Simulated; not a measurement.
# YHSe: energies, forces and stress near the listed structure, part 2 of 2

Aim: see how energy, forces, stress and gap of YHSe answer to moves of single atoms, random distortions, further strains and shifts, other functionals. Nothing is relaxed unless a step says so.

DFT PBEsol, scalar-relativistic, plane waves, PAW.

## Step 7: A distortion that keeps the symmetry

The change: strain xx, yy, zz, yz, xz, xy = +2.4, +2.4, +5.4, +0.0, +0.0, +0.0 %.

Input file input.yaml:

```yaml
crystal:
  lattice:
    - [3.9320766364, 0.0, 0.0]
    - [-1.9660383182, 3.4052782568, 0.0]
    - [0.0, 0.0, 4.1259320379]
  atoms:
    - { symbol: "Y", position: [0.0, 0.0, 0.0] }
    - { symbol: H, position: [0.33333333, 0.66666667, 0.0] }
    - { symbol: Se, position: [0.66666667, 0.33333333, 0.5] }
basis:
  ecutwfc: 420
kpoints:
  mp_grid: { grid: [9, 9, 8] }
hamiltonian:
  xc: pbesol
scf:
  occupations: { method: gaussian, width: 0.02 }
output:
  forces: true
  stress: true
  eigenvalues: true
  write_density: true
  write_potential: true
  elf: true
  volumetric_format: npy
```

Launch:

```bash
dft run input.yaml --threads 1 --pin off --max-ram 1331MiB --backend cpu --events-out ev --progress --plain --runs-dir out
```

Log:

```text
Warning: RAYON_NUM_THREADS=1 ignored (pool sized by the plan → 1); use --threads N
Engine: dft, x86_64-unknown-linux-gnu
Pseudopotentials: kind: paw
Pseudopotential: Y, paw, valence charge 11, recommended cutoff 420 eV (normal), Y.paw
Pseudopotential: H, paw, valence charge 1, recommended cutoff 420 eV (normal), H.paw
Pseudopotential: Se, paw, valence charge 16, recommended cutoff 420 eV (normal), Se.paw
Functional definition: PBEsol
  exchange = pbesol_x
  correlation = pbesol_c
Crystal: 3 atoms, lattice volume = 55.245 Å³
Basis set: ecut = 420 eV, 1105 PW (Γ), exchange–correlation on 54×54×60 points (8 copies of the dense FFT grid, shifted against one another)
Bands: 18, of which v1, the nominal top of the filled ones, is band 14 counted from 1 (13 counted from 0)
Symmetry: 12 space group operations
Space group: P-6m2 (ITA 187), of the structure as read, at distance tolerance 3.8e-5 Å
k-points: 60 of 648 (time reversal used)
Non-local potential: Y, projectors of the file, l = 0: 3, l = 1: 2, l = 2: 2, l = 3: 1
Non-local potential: H, projectors of the file, l = 0: 2, l = 1: 1
Non-local potential: Se, projectors of the file, l = 0: 2, l = 1: 2, l = 2: 3, l = 3: 1
PAW form: soft (Blöchl's): semilocal exchange-correlation on the pseudo side does not see the compensation charge
PAW frozen core: Y, regenerated for the run's functional, and the local potential with it (the file was generated under x = pbe(κ = 0.804, μ = 0.2195149727645171), c = pbe(β = 0.06672455060314922))
PAW frozen core: Se, regenerated for the run's functional, and the local potential with it (the file was generated under x = pbe(κ = 0.804, μ = 0.2195149727645171), c = pbe(β = 0.06672455060314922))
PAW one-centre angular grid: Y, 590 points (default); XC on 64 Gauss nodes
PAW one-centre angular grid: H, 110 points (default); XC on 64 Gauss nodes
PAW one-centre angular grid: Se, 590 points (default); XC on 64 Gauss nodes
Initial density: superposition of atomic densities (neutral atoms: chi_scale 0, normalization atom), corrected by the library's trained network
Initial wavefunctions: pseudopotential atomic-orbital guess
Functional: x = pbesol(κ = 0.804, μ = 0.12345679012345678), c = pbesol(β = 0.046)
SCF iter   1: F=—  HF=-9239.249073 eV  |F-HF|=—  |Δ(HF+E_count)|=         —  Δρ=6.17e-3  dr2=2.43e-2  ethr=1.77e-3  ⟨swp⟩=6.0  Hψ=4861  notcnv=0
preconditioner: auto → Resta (q_TF=auto, 2.436 Å⁻¹)  ε∞=4.9  [insulator: Δε(μ)=1.571 eV  Ē_g=8.011 eV  σ=0.020 eV  W_gap=1.00  n_scr=20 (ndim 8)  ℏωp=15.8 eV  f_vac=0.000  D(μ)=0.00/eV (n_scr^D=0)  ε∞_Penn≈4.9]
SCF iter   2: F=—  HF=-9239.243328 eV  |F-HF|=—  |Δ(HF+E_count)|=   5.74e-3  Δρ=2.79e-3  dr2=4.34e-3  ethr=8.68e-5  ⟨swp⟩=2.3  Hψ=1907  notcnv=0
SCF iter   3: F=—  HF=-9239.242600 eV  |F-HF|=—  |Δ(HF+E_count)|=   7.28e-4  Δρ=6.76e-4  dr2=2.77e-4  ethr=1.55e-5  ⟨swp⟩=2.0  Hψ=1558  notcnv=0
SCF iter   4: F=—  HF=-9239.242584 eV  |F-HF|=—  |Δ(HF+E_count)|=   1.57e-5  Δρ=2.52e-4  dr2=3.58e-5  ethr=9.90e-7  ⟨swp⟩=2.1  Hψ=1791  notcnv=0
SCF iter   5: F=—  HF=-9239.242590 eV  |F-HF|=—  |Δ(HF+E_count)|=   5.39e-6  Δρ=4.50e-5  dr2=1.18e-6  ethr=1.28e-7  ⟨swp⟩=2.0  Hψ=1488  notcnv=0
SCF iter   6: F=-9239.242590 eV  HF=-9239.242590 eV  |F-HF|=5.46e-8  |Δ(HF+E_count)|=   2.84e-7  Δρ=1.06e-5  dr2=9.67e-8  ethr=3.57e-10  ⟨swp⟩=9.1  Hψ=8375  notcnv=0
SCF 1 converged in 6 iterations: F = -9239.242590 eV  dr2 = 9.67e-8
SCF converged after 6 iterations
Free energy (F): -9239.242590 eV
Harris-Foulkes:  -9239.242590 eV  (|F-HF|=5.46e-8)
Internal energy: -9239.242590 eV  (E = F + TS)
E sigma→0 (E₀):  -9239.242590 eV
Fermi energy:    9.690759 eV
--- Per-component energies (eV) ---
  E_band       = -482.183862
  E_kinetic    = 434.384991
  E_local      = -3027.076567  (includes V_loc(G=0)·N_el)
  E_nonlocal   = -540.970045
  E_hartree    = 1398.312665
  E_xc         = -284.253525
  E_vxc        = -308.326063  (∫ρ·V_xc dr)
  E_paw        = -4641.354867  (= ΣΔE_a)
  E_vpaw       = 163.183445  (= ΣTr[D̂ρ^β])
  E_aug_tail   = -0.001722  (compensation charges beyond the density's cutoff)
  E_ewald      = -2579.440743
  E_core_change = 1.157223  (= ΣΔE_core)
  E_smearing   = -0.000000  (= −TS)
  E_closure    = 0.000000  (closes the sum)
  Σ components = -9239.242590   (vs F -9239.242590, Δ=0.00e0)
--- Forces (eV/Å), atoms counted from 1 ---
  atom   1  Y      0.00000000     0.00000000     0.00000000
  atom   2  H      0.00000000     0.00000000     0.00000000
  atom   3  Se    -0.00000000     0.00000000     0.00000000
  max |Σ_I F_I| component: 8.33e-17 eV/Å
--- Stress (GPa, compression-positive) ---
       -8.119525       0.000000      -0.000000
       -0.000000      -8.119525      -0.000000
       -0.000000      -0.000000     -11.930665
  P = ⅓ Tr σ = -9.3899 GPa (-93.899 kbar)
--- Band table (eV; the first three rows and the last of 60) ---
  k-point 0: bands = ["-37.9559", "-37.9498", "-37.9498", "-37.9205", "-37.9205", "-33.4181", "-13.3981", "-13.3095", "-13.3095", "-3.7701", "5.3814", "7.2268", "7.7412", "7.7412", "10.5333", "12.3768", "12.3768", "12.6776"]
  k-point 1: bands = ["-37.9558", "-37.9498", "-37.9498", "-37.9205", "-37.9205", "-33.4176", "-13.4151", "-13.3084", "-13.3084", "-3.6931", "4.8734", "7.6352", "7.7900", "7.7900", "10.7508", "11.7780", "11.7780", "13.1026"]
  k-point 2: bands = ["-37.9558", "-37.9498", "-37.9498", "-37.9205", "-37.9205", "-33.4162", "-13.4556", "-13.3055", "-13.3055", "-3.4974", "4.0162", "7.9120", "7.9120", "8.2524", "11.1868", "11.1868", "11.3892", "13.1145"]
  k-point 59: bands = ["-37.9554", "-37.9501", "-37.9499", "-37.9202", "-37.9202", "-33.3976", "-13.4550", "-13.4458", "-13.4414", "-2.9491", "5.5232", "5.6882", "6.0046", "6.6204", "12.6826", "12.8198", "13.4117", "14.0884"]
```

Wall time 7.8 s (1 thread of an x86-64 CPU, shared host); peak memory 0.39 GiB.

Density in a lattice plane of the grid's cell (edges 3.93 and 3.93 Å, at 0.000 of the third edge), which holds Y and H.

Ten even steps from ' ' (0.07 e/Å³) to '@' (3.71 e/Å³):
```
@@@@%%**==..                      ..::==##@@@@@@
@@%%**==::                        ..::++##@@@@@@
##++--..                          ..::==**##%%%%
--::..          ........          ..::--==++++==
..            ..::::::..            ..::::::::::
            ..::----::..                ....    
          ..::--==--....                        
          ..::::::....                          
          ........                              
                                                
                                                
                                                
                                                
      ......                                    
..::::::::::..                                  
--==++++==--::..                            ..::
##%%%%##**==::..                          ..--++
@@@@@@@@##++::..                        ::==**%%
@@@@@@@@##==::                        ..==**@@@@
%%@@@@%%**--..                      ..--**%%@@@@
```
Columns run along the first of these edges and rows up along the second, over one cell in 24 and 20 even steps from the bottom left corner. Atoms in the plane (fractional): Y at (0.00, 0.00), H at (0.33, 0.67).

ELF in the same plane.

Values, 12 rows by 12 columns:
```
0.69 0.83 0.67 0.18 0.34 0.69 0.71 0.30 0.20 0.72 0.84 0.72
0.84 0.67 0.28 0.40 0.88 0.98 0.94 0.39 0.24 0.72 0.85 0.85
0.53 0.18 0.40 0.98 1.00 1.00 0.97 0.40 0.18 0.54 0.76 0.75
0.11 0.34 0.88 1.00 1.00 1.00 0.94 0.31 0.09 0.17 0.25 0.19
0.16 0.69 0.98 1.00 1.00 0.97 0.71 0.19 0.06 0.05 0.05 0.06
0.27 0.71 0.94 0.97 0.94 0.71 0.27 0.11 0.07 0.06 0.07 0.11
0.16 0.30 0.39 0.40 0.31 0.19 0.11 0.09 0.10 0.10 0.09 0.10
0.11 0.20 0.24 0.18 0.09 0.06 0.07 0.10 0.10 0.10 0.07 0.06
0.53 0.72 0.72 0.54 0.17 0.05 0.06 0.10 0.10 0.06 0.05 0.17
0.84 0.84 0.85 0.76 0.25 0.05 0.07 0.09 0.07 0.05 0.28 0.71
0.69 0.72 0.85 0.75 0.19 0.06 0.11 0.10 0.06 0.17 0.71 0.84
0.33 0.69 0.84 0.53 0.11 0.16 0.27 0.16 0.11 0.53 0.84 0.69
```
Columns run along the first of these edges and rows up along the second, over one cell in 12 and 12 even steps from the bottom left corner. Atoms in the plane (fractional): Y at (0.00, 0.00), H at (0.33, 0.67).

Both are smooth fields of the valence electrons: close to the nuclei they are not physical.

The highest ELF values outside the cores: 1.00 at H; 0.82 in the shell around Se, 0.9 Å from Se.

## Step 8: Changing settings: occupations.width 0.01, n_extra_bands 4, mixing.algorithm broyden, mixing.beta 0.2, mixing.ndim 2

Changes to input.yaml since step 7:

```diff
@@ -16,10 +16,8 @@
 scf:
-  occupations: { method: gaussian, width: 0.02 }
+  occupations: { method: gaussian, width: 0.01 }
+  n_extra_bands: 4
+  mixing: { algorithm: broyden, beta: 0.2, ndim: 2 }
 output:
   forces: true
+  eigenvalues: true
   stress: true
-  eigenvalues: true
-  write_density: true
-  write_potential: true
-  elf: true
-  volumetric_format: npy
```

Launch:

```bash
dft run input.yaml --threads 1 --pin off --max-ram 1331MiB --backend cpu --events-out ev --progress --plain --runs-dir out
```

Log (excerpt; [...] marks lines left out):

```text
Warning: RAYON_NUM_THREADS=1 ignored (pool sized by the plan → 1); use --threads N
scf.n_extra_bands = 4 over 14 filled bands (N_el = 28.0): the run solves 18 bands
[...]
[... 5 set-up lines as earlier in the session ...]
[...]
Crystal: 3 atoms, lattice volume = 55.245 Å³
Basis set: ecut = 420 eV, 1105 PW (Γ), exchange–correlation on 54×54×60 points (8 copies of the dense FFT grid, shifted against one another)
Bands: 18, of which v1, the nominal top of the filled ones, is band 14 counted from 1 (13 counted from 0)
[... 2 set-up lines as earlier in the session ...]
[...]
SCF converged after 12 iterations
Stability not checked: this state was not tested for a lower state beside it, because the mixer in use, unlike msr1, does not test its closes by its own steps (another_mixer; see scf.mixing.algorithm and scf.lower_state_search)
Free energy (F): -9239.242590 eV
[...]
E sigma→0 (E₀):  -9239.242590 eV
Fermi energy:    9.690743 eV
[...]
--- Forces (eV/Å), atoms counted from 1 ---
  atom   1  Y      0.00000000     0.00000000     0.00000000
  atom   2  H      0.00000000     0.00000000     0.00000000
  atom   3  Se     0.00000000     0.00000000     0.00000000
[...]
--- Stress (GPa, compression-positive) ---
       -8.119860      -0.000000      -0.000000
        0.000000      -8.119860      -0.000000
       -0.000000      -0.000000     -11.931101
  P = ⅓ Tr σ = -9.3903 GPa (-93.903 kbar)
--- Band table (eV; the first three rows and the last of 60) ---
  k-point 0: bands = ["-37.9555", "-37.9494", "-37.9494", "-37.9201", "-37.9201", "-33.4184", "-13.3984", "-13.3098", "-13.3098", "-3.7699", "5.3814", "7.2269", "7.7413", "7.7413", "10.5333", "12.3767", "12.3767", "12.6775"]
[...]
```

It took 12 s on 1 thread of an x86-64 CPU, shared host; peak memory 0.4 GiB.

| run | ending | energy change | pressure (GPa) | gap (eV) | force (eV/Å) | cycles | time |
| --- | --- | --- | --- | --- | --- | --- | --- |
| step 7 | converged | 0 | -9.4 | 1.69 | 0.00 | 6 | 7.8 s |
| variant | converged | 0.0 meV/atom (σ→0) | -9.4 | 1.69 | 0.00 | 12 | 12 s |

Changing the smearing and mixing leaves the energy as it was (0.0 meV/atom).

## Step 9: All points side by side

The summary covers parts 1 to 2.

```
step                                    case  energy (meV/atom)  pressure (GPa)  largest force (eV/Å)  gap on the mesh (eV)
   2  random moves and strain, cell strained               +0.0             1.2                  0.26                  1.15
   4                          one atom moved               +0.8            -3.1                  0.53                  1.42
   5     functional and cell changed: r2SCAN                n/a            -6.8                  0.00                  1.20
   7    a distortion that keeps the symmetry              +70.3            -9.4                  0.00                  1.69
```

Energies are counted from step 2, with the smearing taken to zero. Other atoms or functionals have another zero of energy (n/a). 

**Reading.** Among the distorted cells of the listed formula and level the largest force, 0.53 eV/Å, acts on Se3 in step 4. Among the distorted cells of the listed formula and level the gap runs from 1.15 eV to 1.69 eV.
